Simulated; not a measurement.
**H: a listed cell, distorted in several ways**

Each case is one self-consistent run.

Method: DFT PBEsol, scalar-relativistic, plane waves, PAW.

## Step 1: The system as given

Symmetry: Cmcm, No. 63, orthorhombic system. The conventional cell has a = 3.297 Å, b = 5.463 Å, c = 6.314 Å, α = 90.00°, β = 90.00°, γ = 90.00°. Around H (site symmetry m) lie 1 H at 0.74 Å.

As a file:

```xyz
4
Lattice="1.6485 -2.7317 0.0000 1.6485 2.7317 0.0000 0.0000 0.0000 6.3138" Properties=species:S:1:pos:R:3 pbc="T T T"
H     1.6485   -0.3705    6.3107
H     1.6485    0.3705    0.0031
H     1.6485    0.3705    3.1538
H     1.6485   -0.3705    3.1600
```

The structure comes from the Materials Project (structure only).

## Step 2: A change within the space group

Against the listed cell: strain xx, yy, zz, yz, xz, xy = +2.1, +2.3, +0.7, +0.0, +0.0, +0.0 %; atoms moved by 0.10 Å root mean square, at most 0.10 Å.

input.yaml

```yaml
crystal:
  lattice:
    - [1.6824421604, -2.7936702359, 0.0]
    - [1.6824421604, 2.7936702359, 0.0]
    - [0.0, 0.0, 6.355628906]
  atoms:
    - { symbol: H, position: [0.5830751223, 0.4169248777, 1.0082522676] }
    - { symbol: H, position: [0.4169248777, 0.5830751223, -0.0082522676] }
    - { symbol: H, position: [0.4169248777, 0.5830751223, 0.5082522676] }
    - { symbol: H, position: [0.5830751223, 0.4169248777, 0.4917477324] }
basis:
  ecutwfc: 420
kpoints:
  mp_grid: { grid: [8, 8, 4] }
hamiltonian:
  xc: pbesol
scf:
  occupations: { method: gaussian, width: 0.02 }
output:
  forces: true
  stress: true
  eigenvalues: true
  populations: true
  write_density: true
  write_potential: true
  elf: true
  volumetric_format: npy
```

Command:

```console
dft run input.yaml --threads 1 --pin off --max-ram 1331MiB --backend cpu --events-out ev --progress --plain --runs-dir out
```

What it wrote:

```text
Warning: RAYON_NUM_THREADS=1 ignored (pool sized by the plan → 1); use --threads N
Engine: dft, aarch64-unknown-linux-gnu
Pseudopotentials: kind: paw
Pseudopotential: H, paw, valence charge 1, recommended cutoff 420 eV (normal), H.paw
Functional definition: PBEsol
  exchange = pbesol_x
  correlation = pbesol_c
Crystal: 4 atoms, lattice volume = 59.745 Å³
Basis set: ecut = 420 eV, 1177 PW (Γ), exchange–correlation on 48×48×90 points (8 copies of the dense FFT grid, shifted against one another)
Bands: 6, of which v1, the nominal top of the filled ones, is band 2 counted from 1 (1 counted from 0)
Symmetry: 8 space group operations
Space group: Cmcm (ITA 63), of the structure as read, at distance tolerance 3.9e-5 Å
k-points: 63 of 256
Non-local potential: H, projectors of the file, l = 0: 2, l = 1: 1
PAW form: soft (Blöchl's): semilocal exchange-correlation on the pseudo side does not see the compensation charge
PAW one-centre angular grid: H, 110 points (default); XC on 64 Gauss nodes
Initial density: superposition of atomic densities (neutral atoms: chi_scale 0, normalization atom), corrected by the library's trained network
Initial wavefunctions: pseudopotential atomic-orbital guess
Functional: x = pbesol(κ = 0.804, μ = 0.12345679012345678), c = pbesol(β = 0.046)
SCF iter   1: F=—  HF=-61.730956 eV  |F-HF|=—  |Δ(HF+E_count)|=         —  Δρ=3.40e-3  dr2=4.28e-3  ethr=1.77e-3  ⟨swp⟩=4.6  Hψ=3057  notcnv=0
preconditioner: auto → none  [insulator: Δε(μ)=5.933 eV  Ē_g=11.193 eV  σ=0.020 eV  W_gap=1.00  n_scr=2 (ndim 8)  ℏωp=9.6 eV  f_vac=0.080  D(μ)=0.00/eV (n_scr^D=0)  ε∞_Penn≈1.7]
SCF iter   2: F=—  HF=-61.729833 eV  |F-HF|=—  |Δ(HF+E_count)|=   1.12e-3  Δρ=1.34e-3  dr2=5.63e-4  ethr=1.07e-4  ⟨swp⟩=2.0  Hψ=1133  notcnv=0
SCF iter   3: F=—  HF=-61.729996 eV  |F-HF|=—  |Δ(HF+E_count)|=   1.63e-4  Δρ=1.84e-4  dr2=8.96e-6  ethr=1.41e-5  ⟨swp⟩=3.0  Hψ=751  notcnv=0
SCF iter   4: F=—  HF=-61.730008 eV  |F-HF|=—  |Δ(HF+E_count)|=   1.23e-5  Δρ=1.33e-5  dr2=9.54e-8  ethr=2.24e-7  ⟨swp⟩=2.3  Hψ=503  notcnv=0
iter 5 did not close the SCF: its close was put off for the readings that it lacked (scf_convergence_deferred on its scf_iter line)
SCF iter   5: F=-61.730008 eV  HF=-61.730008 eV  |F-HF|=1.88e-9  |Δ(HF+E_count)|=   8.52e-8  Δρ=1.21e-6  dr2=9.44e-10  ethr=2.38e-9  ⟨swp⟩=2.4  Hψ=502  notcnv=0
SCF iter   6: F=-61.730008 eV  HF=-61.730008 eV  |F-HF|=1.86e-12  |Δ(HF+E_count)|=   2.15e-9  Δρ=1.52e-7  dr2=9.24e-12  ethr=2.36e-11  ⟨swp⟩=3.9  Hψ=1423  notcnv=0
SCF 1 converged in 6 iterations: F = -61.730008 eV  dr2 = 9.24e-12
SCF converged after 6 iterations
Free energy (F): -61.730008 eV
Harris-Foulkes:  -61.730008 eV  (|F-HF|=1.86e-12)
Internal energy: -61.730008 eV  (E = F + TS)
E sigma→0 (E₀):  -61.730008 eV
Fermi energy:    -4.225815 eV
--- Per-component energies (eV) ---
  E_band       = -32.609607
  E_kinetic    = 46.703154
  E_local      = -78.662242  (includes V_loc(G=0)·N_el)
  E_nonlocal   = 5.412318
  E_hartree    = 18.696801
  E_xc         = -31.913116
  E_vxc        = -41.354328  (∫ρ·V_xc dr)
  E_paw        = -1.657659  (= ΣΔE_a)
  E_vpaw       = -2.097804  (= ΣTr[D̂ρ^β])
  E_aug_tail   = -0.004325  (compensation charges beyond the density's cutoff)
  E_ewald      = -20.304938
  E_smearing   = -0.000000  (= −TS)
  E_closure    = 0.000000  (closes the sum)
  Σ components = -61.730008   (vs F -61.730008, Δ=0.00e0)
--- Forces (eV/Å), atoms counted from 1 ---
  atom   1  H      0.00000000     3.43776296    -0.38514145
  atom   2  H     -0.00000000    -3.43776296     0.38514145
  atom   3  H      0.00000000    -3.43776296    -0.38514145
  atom   4  H     -0.00000000     3.43776296     0.38514145
  max |Σ_I F_I| component: 4.44e-16 eV/Å
--- Stress (GPa, compression-positive) ---
        0.046336      -0.000000       0.000000
       -0.000000     -17.330421      -0.000000
        0.000000      -0.000000       0.032742
  P = ⅓ Tr σ = -5.7504 GPa (-57.504 kbar)
--- Band table (eV; the first three rows and the last of 63) ---
  k-point 0: bands = ["-9.5262", "-8.7044", "0.7558", "4.5575", "6.0286", "6.5226"]
  k-point 1: bands = ["-9.4218", "-8.8441", "1.2370", "3.9039", "6.1072", "6.4672"]
  k-point 2: bands = ["-9.1501", "-9.1501", "2.4807", "2.4807", "6.2969", "6.2969"]
  k-point 62: bands = ["-7.5079", "-7.5079", "-0.5999", "-0.5999", "6.2672", "6.2672"]
--- Löwdin populations: 4 sites ---
  site symbol       q [e]
     0      H      0.9846
     1      H      0.9846
     2      H      0.9846
     3      H      0.9846
  spilling = 0.015352 (of n_electrons = 4.000000)
```

Run time: 1.9 s. Hardware: 1 thread of an Arm CPU, shared host; peak memory 0.28 GiB.

Per atom:

| atom | Löwdin electrons |
| --- | --- |
| H1 | 0.98 |
| H2 | 0.98 |
| H3 | 0.98 |
| H4 | 0.98 |

Axes a, b and c in the maps are those of this run's conventional cell (a, b, c = 3.365, 5.587, 6.356 Å).

Density in a lattice plane of the grid's cell (edges 5.59 and 6.36 Å, at 0.000 of the third edge), which holds H.

Ten even steps from ' ' (0.00 e/Å³) to '@' (1.42 e/Å³):
```
                ::==++++**++--..            
                  ....::::....              
                                            
                                            
                                            
                                            
                                            
                  ....::::....              
                ::==++++**++--..            
              ..==@@@@%%@@@@==..            
              ..--++**++++==::              
                ....::::....                
                                            
                                            
                                            
                                            
                                            
                ....::::....                
              ..--++**++++==::              
              ..==@@@@%%@@@@==..            
```
Columns run along the first of these edges and rows up along the second, over one cell in 22 and 20 even steps from the bottom left corner. Atoms in the plane (fractional): H at (0.42, 0.01), H at (0.58, 0.99), H at (0.58, 0.51), H at (0.42, 0.49).

ELF in the same plane.

Ten even steps from '0' (0.00) to '9' (1.00):
```
0000017999999999720000
0000005999999999610000
0000001589999996200000
0000000012222210000000
0000000000000000000000
0000000012222210000000
0000001589999996200000
0000005999999999610000
0000017999999999720000
0000028999999999820000
0000027999999999710000
0000016999999999500000
0000002699999985100000
0000000012222210000000
0000000000000000000000
0000000012222210000000
0000002699999985100000
0000016999999999500000
0000027999999999710000
0000028999999999820000
```
Columns run along the first of these edges and rows up along the second, over one cell in 22 and 20 even steps from the bottom left corner. Atoms in the plane (fractional): H at (0.42, 0.01), H at (0.58, 0.99), H at (0.58, 0.51), H at (0.42, 0.49).

Both are smooth fields of the valence electrons: close to the nuclei they are not physical.

The highest ELF values outside the cores: 1.00 at H.

## Step 3: Variant: ecutrho_ratio 12, basis.precision f64, xc lda, eigensolver.kind davidson

Changes to input.yaml since step 2:

```diff
@@ -12,2 +12,4 @@
   ecutwfc: 420
+  ecutrho_ratio: 12
+  precision: f64
 kpoints:
@@ -15,13 +17,9 @@
 hamiltonian:
-  xc: pbesol
+  xc: lda
 scf:
   occupations: { method: gaussian, width: 0.02 }
+  eigensolver: { kind: davidson }
 output:
   forces: true
+  eigenvalues: true
   stress: true
-  eigenvalues: true
-  populations: true
-  write_density: true
-  write_potential: true
-  elf: true
-  volumetric_format: npy
```

Command:

```console
dft run input.yaml --threads 1 --pin off --max-ram 1331MiB --backend cpu --events-out ev --progress --plain --runs-dir out
```

What it wrote (excerpt; [...] marks lines left out):

```text
Warning: RAYON_NUM_THREADS=1 ignored (pool sized by the plan → 1); use --threads N
[...]
Pseudopotentials: kind: paw
Pseudopotential: H, paw, valence charge 1, recommended cutoff 420 eV (normal), H.paw
Functional definition: SPW92
[...]
Crystal: 4 atoms, lattice volume = 59.745 Å³
Basis set: ecut = 420 eV, 1177 PW (Γ)
Bands: 6, of which v1, the nominal top of the filled ones, is band 2 counted from 1 (1 counted from 0)
Symmetry: 8 space group operations
Space group: Cmcm (ITA 63), of the structure as read, at distance tolerance 3.9e-5 Å
k-points: 63 of 256
[...]
SCF iter   1: F=—  HF=-61.405783 eV  |F-HF|=—  |Δ(HF+E_count)|=         —  Δρ=6.77e-3  dr2=2.17e-2  ethr=1.77e-3  ⟨swp⟩=7.9  Hψ=2121  notcnv=0
[...]
SCF iter   6: F=-61.398167 eV  HF=-61.398167 eV  |F-HF|=1.93e-11  |Δ(HF+E_count)|=   1.28e-9  Δρ=3.82e-7  dr2=5.59e-11  ethr=3.06e-11  ⟨swp⟩=3.0  Hψ=559  notcnv=0
[...]
SCF converged after 6 iterations
Free energy (F): -61.398167 eV
[...]
E sigma→0 (E₀):  -61.398167 eV
Fermi energy:    -4.424258 eV
[...]
--- Forces (eV/Å), atoms counted from 1 ---
  atom   1  H      0.00000000     3.18002479    -0.35735390
  atom   2  H     -0.00000000    -3.18002479     0.35735390
  atom   3  H      0.00000000    -3.18002479    -0.35735390
  atom   4  H     -0.00000000     3.18002479     0.35735390
[...]
--- Stress (GPa, compression-positive) ---
       -0.570234      -0.000000       0.000000
       -0.000000     -16.766195      -0.000000
        0.000000      -0.000000      -0.442540
  P = ⅓ Tr σ = -5.9263 GPa (-59.263 kbar)
--- Band table (eV; the first three rows and the last of 63) ---
  k-point 0: bands = ["-9.6896", "-8.8103", "0.2084", "4.0784", "5.9373"]
[...]
```

Run time: 1.8 s. Hardware: 1 thread of an Arm CPU, shared host; peak memory 0.3 GiB.

| run | ending | energy change | pressure (GPa) | gap (eV) | force (eV/Å) | cycles | time |
| --- | --- | --- | --- | --- | --- | --- | --- |
| step 2 | converged | - | -5.8 | 5.98 | 3.46 | 6 | 1.9 s |
| variant | converged | not comparable | -5.9 | 5.66 | 3.20 | 6 | 1.8 s |

A change of functional puts the total energy on another scale; the gap on the mesh goes from 5.98 to 5.66 eV and the largest force goes from 3.46 to 3.20 eV/Å. The numerical grids changed too.

## Step 4: A change within a subgroup

The change: strain xx, yy, zz, yz, xz, xy = -4.9, -7.8, +2.6, -2.4, -0.6, -5.2 %; atoms moved by 0.03 Å root mean square, at most 0.04 Å.

input.yaml

```yaml
crystal:
  lattice:
    - [1.7103380448, -2.6032433036, 0.0567775351]
    - [1.4255322299, 2.4313673718, -0.0768566531]
    - [-0.0384508509, -0.1544347804, 6.4799470101]
  atoms:
    - { symbol: H, position: [0.5656645808, 0.4359964827, 1.0001930749] }
    - { symbol: H, position: [0.4343354192, 0.5640035173, -0.0001930749] }
    - { symbol: H, position: [0.4307485499, 0.5698610841, 0.4935509936] }
    - { symbol: H, position: [0.5692514501, 0.4301389159, 0.5064490064] }
basis:
  ecutwfc: 420
kpoints:
  mp_grid: { grid: [8, 8, 4] }
hamiltonian:
  xc: pbesol
scf:
  occupations: { method: gaussian, width: 0.02 }
output:
  forces: true
  stress: true
  eigenvalues: true
```

Command:

```console
dft run input.yaml --threads 1 --pin off --max-ram 1331MiB --backend cpu --events-out ev --progress --plain --runs-dir out
```

What it wrote (excerpt; [...] marks lines left out):

```text
Warning: RAYON_NUM_THREADS=1 ignored (pool sized by the plan → 1); use --threads N
[...]
Pseudopotentials: kind: paw
Pseudopotential: H, paw, valence charge 1, recommended cutoff 420 eV (normal), H.paw
Functional definition: PBEsol
[...]
Crystal: 4 atoms, lattice volume = 50.959 Å³
Basis set: ecut = 420 eV, 999 PW (Γ), exchange–correlation on 48×40×90 points (8 copies of the dense FFT grid, shifted against one another)
Bands: 6, of which v1, the nominal top of the filled ones, is band 2 counted from 1 (1 counted from 0)
Symmetry: 2 space group operations
Space group: P-1 (ITA 2), of the structure as read, at distance tolerance 3.7e-5 Å
k-points: 132 of 256
[...]
SCF iter   1: F=—  HF=-62.174055 eV  |F-HF|=—  |Δ(HF+E_count)|=         —  Δρ=3.32e-3  dr2=3.61e-3  ethr=1.77e-3  ⟨swp⟩=3.6  Hψ=6302  notcnv=0
[...]
SCF iter   6: F=-62.173333 eV  HF=-62.173333 eV  |F-HF|=5.54e-12  |Δ(HF+E_count)|=  8.62e-10  Δρ=1.23e-7  dr2=5.80e-12  ethr=5.21e-12  ⟨swp⟩=1.0  Hψ=2254  notcnv=0
[...]
SCF converged after 6 iterations
Free energy (F): -62.173333 eV
[...]
E sigma→0 (E₀):  -62.173333 eV
Fermi energy:    -3.796341 eV
[...]
--- Forces (eV/Å), atoms counted from 1 ---
  atom   1  H      0.31870169    -4.86164635     0.14888193
  atom   2  H     -0.31870169     4.86164635    -0.14888193
  atom   3  H     -0.10319105     1.84704391    -0.27431930
  atom   4  H      0.10319105    -1.84704391     0.27431930
[...]
--- Stress (GPa, compression-positive) ---
        0.393750      -0.677639       0.043809
       -0.677639      14.513689      -0.922647
        0.043809      -0.922647       0.198215
  P = ⅓ Tr σ = 5.0352 GPa (50.352 kbar)
--- Band table (eV; the first three rows and the last of 132) ---
  k-point 0: bands = ["-10.5933", "-9.9749", "0.8549", "4.3736", "9.3534", "9.5236"]
[...]
```

It took 2.3 s on 1 thread of an Arm CPU, shared host; peak memory 0.3 GiB.

Sizes of the forces (eV/Å): H1 4.87, H2 4.87, H3 1.87, H4 1.87.

## Step 5: A change within a subgroup

Against the listed cell: strain xx, yy, zz, yz, xz, xy = -3.8, +5.1, +2.0, -6.0, +0.5, +1.8 %; atoms moved by 0.10 Å root mean square, at most 0.14 Å.

input.yaml

```yaml
crystal:
  lattice:
    - [1.5380379329, -2.8405626095, 0.1715999376]
    - [1.6351221325, 2.8991514318, -0.15620265]
    - [0.0294852995, -0.3788261172, 6.4391600648]
  atoms:
    - { symbol: H, position: [0.5417844201, 0.4195144777, 0.9880606183] }
    - { symbol: H, position: [0.4548971367, 0.5814867522, -0.0011779821] }
    - { symbol: H, position: [0.4278826156, 0.5438194781, 0.5184703485] }
    - { symbol: H, position: [0.5754346249, 0.4551744286, 0.4946454315] }
basis:
  ecutwfc: 420
kpoints:
  mp_grid: { grid: [8, 8, 4] }
hamiltonian:
  xc: pbesol
scf:
  occupations: { method: gaussian, width: 0.02 }
output:
  forces: true
  stress: true
  eigenvalues: true
  populations: true
```

Command:

```console
dft run input.yaml --threads 1 --pin off --max-ram 1331MiB --backend cpu --events-out ev --progress --plain --runs-dir out
```

What it wrote (excerpt; [...] marks lines left out):

```text
Warning: RAYON_NUM_THREADS=1 ignored (pool sized by the plan → 1); use --threads N
[...]
Pseudopotentials: kind: paw
Pseudopotential: H, paw, valence charge 1, recommended cutoff 420 eV (normal), H.paw
Functional definition: PBEsol
[...]
Crystal: 4 atoms, lattice volume = 58.421 Å³
Basis set: ecut = 420 eV, 1151 PW (Γ), exchange–correlation on 48×48×90 points (8 copies of the dense FFT grid, shifted against one another)
Bands: 6, of which v1, the nominal top of the filled ones, is band 2 counted from 1 (1 counted from 0)
Symmetry: 1 space group operations
Space group: P1 (ITA 1), of the structure as read, at distance tolerance 3.9e-5 Å
k-points: 132 of 256 (time reversal used)
[...]
SCF iter   1: F=—  HF=-62.315344 eV  |F-HF|=—  |Δ(HF+E_count)|=         —  Δρ=3.13e-3  dr2=3.90e-3  ethr=1.77e-3  ⟨swp⟩=3.7  Hψ=6435  notcnv=0
[...]
SCF iter   6: F=-62.314945 eV  HF=-62.314945 eV  |F-HF|=1.86e-11  |Δ(HF+E_count)|=   1.22e-9  Δρ=9.54e-8  dr2=2.69e-12  ethr=6.72e-12  ⟨swp⟩=1.0  Hψ=2254  notcnv=0
[...]
SCF converged after 6 iterations
Free energy (F): -62.314945 eV
[...]
E sigma→0 (E₀):  -62.314945 eV
Fermi energy:    -4.290371 eV
[...]
--- Forces (eV/Å), atoms counted from 1 ---
  atom   1  H     -0.22798015    -1.22607987    -0.04972751
  atom   2  H      0.22800629     1.22583795     0.05535732
  atom   3  H     -0.39217454     3.22400171     0.55492334
  atom   4  H      0.39214837    -3.22375914    -0.56055300
[...]
--- Stress (GPa, compression-positive) ---
        0.333977      -0.279293      -0.102077
       -0.279293       8.300056       1.097983
       -0.102077       1.097983       0.299005
  P = ⅓ Tr σ = 2.9777 GPa (29.777 kbar)
--- Band table (eV; the first three rows and the last of 132) ---
  k-point 0: bands = ["-10.2803", "-9.6347", "0.9083", "3.7576", "8.0606", "8.2851"]
[...]
--- Löwdin populations: 4 sites ---
  site symbol       q [e]
     0      H      0.9715
     1      H      0.9715
     2      H      0.9679
     3      H      0.9674
  spilling = 0.030423 (of n_electrons = 4.000000)
```

Wall time 5.9 s (1 thread of an Arm CPU, shared host); peak memory 0.33 GiB.

Site by site:

| atom | Löwdin electrons |
| --- | --- |
| H1 | 0.97 |
| H2 | 0.97 |
| H3 | 0.97 |
| H4 | 0.97 |

## Step 6: Changing settings: dispersion d3bjatm, occupations.method methfessel_paxton, occupations.width 0.3, dr2_threshold 1.0e-09

Changes to input.yaml since step 5:

```diff
@@ -16,8 +16,9 @@
   xc: pbesol
+  dispersion: d3bjatm
 scf:
-  occupations: { method: gaussian, width: 0.02 }
+  occupations: { method: methfessel_paxton, width: 0.3 }
+  convergence: { dr2_threshold: 1.0e-09 }
 output:
   forces: true
+  eigenvalues: true
   stress: true
-  eigenvalues: true
-  populations: true
```

Command:

```console
dft run input.yaml --threads 1 --pin off --max-ram 1331MiB --backend cpu --events-out ev --progress --plain --runs-dir out
```

What it wrote (excerpt; [...] marks lines left out):

```text
Warning: output.stress: scf.convergence.dr2_threshold = 1e-9 eV is looser than the 4e-10 eV advised for a printed stress (1e-10 eV for each atom of the cell: 4). What an SCF threshold leaves in a stress goes as its square root, and in the free energy as the threshold itself, and one [...]
Warning: RAYON_NUM_THREADS=1 ignored (pool sized by the plan → 1); use --threads N
[...]
Pseudopotentials: kind: paw
Pseudopotential: H, paw, valence charge 1, recommended cutoff 420 eV (normal), H.paw
Functional definition: PBEsol
[...]
Crystal: 4 atoms, lattice volume = 58.421 Å³
Basis set: ecut = 420 eV, 1151 PW (Γ), exchange–correlation on 48×48×90 points (8 copies of the dense FFT grid, shifted against one another)
Bands: 6, of which v1, the nominal top of the filled ones, is band 2 counted from 1 (1 counted from 0)
Symmetry: 1 space group operations
Space group: P1 (ITA 1), of the structure as read, at distance tolerance 3.9e-5 Å
k-points: 132 of 256 (time reversal used)
[...]
Stability not checked: this state was not tested for a lower state beside it, because cold or Methfessel-Paxton smearing, or corrected tetrahedra, fill the levels in a way that the test cannot read (fill_not_monotonic; see scf.lower_state_search)
Free energy (F): -62.348882 eV
[...]
E sigma→0 (E₀):  -62.348882 eV
Fermi energy:    -4.282773 eV
Step filling:    the computed levels leave a gap of 8.5994 eV = 28.7 smearing widths at the electron count; against every level under it full and every level over it empty, smearing changes F+E_penalty+E_count by +8.36e-90 meV and its σ→0 estimate by -8.53e-88 meV
[...]
--- Forces (eV/Å), atoms counted from 1 ---
  atom   1  H     -0.22885934    -1.23081029    -0.04996062
  atom   2  H      0.22888330     1.23057219     0.05554697
  atom   3  H     -0.39233311     3.22526744     0.55520394
  atom   4  H      0.39230919    -3.22502854    -0.56079012
[...]
--- Stress (GPa, compression-positive) ---
        0.245687      -0.278171      -0.101959
       -0.278171       8.222254       1.097348
       -0.101959       1.097348       0.203428
  P = ⅓ Tr σ = 2.8905 GPa (28.905 kbar)
--- Band table (eV; the first three rows and the last of 132) ---
  k-point 0: bands = ["-10.2803", "-9.6347", "0.9083", "3.7576", "8.0606", "8.2851"]
[...]
```

It took 4.7 s on 1 thread of an Arm CPU, shared host; peak memory 0.33 GiB.

| run | ending | energy change | pressure (GPa) | gap (eV) | force (eV/Å) | cycles | time |
| --- | --- | --- | --- | --- | --- | --- | --- |
| step 5 | converged | 0 | 3.0 | 8.60 | 3.30 | 6 | 5.9 s |
| variant | converged | -8.5 meV/atom (σ→0) (offset of the dispersion model) | 2.9 | 8.60 | 3.30 | 6 | 4.7 s |

Changing the dispersion term, smearing and convergence setting moves the energy by -8.5 meV/atom (σ→0 values).

[end of part 1 of 2]
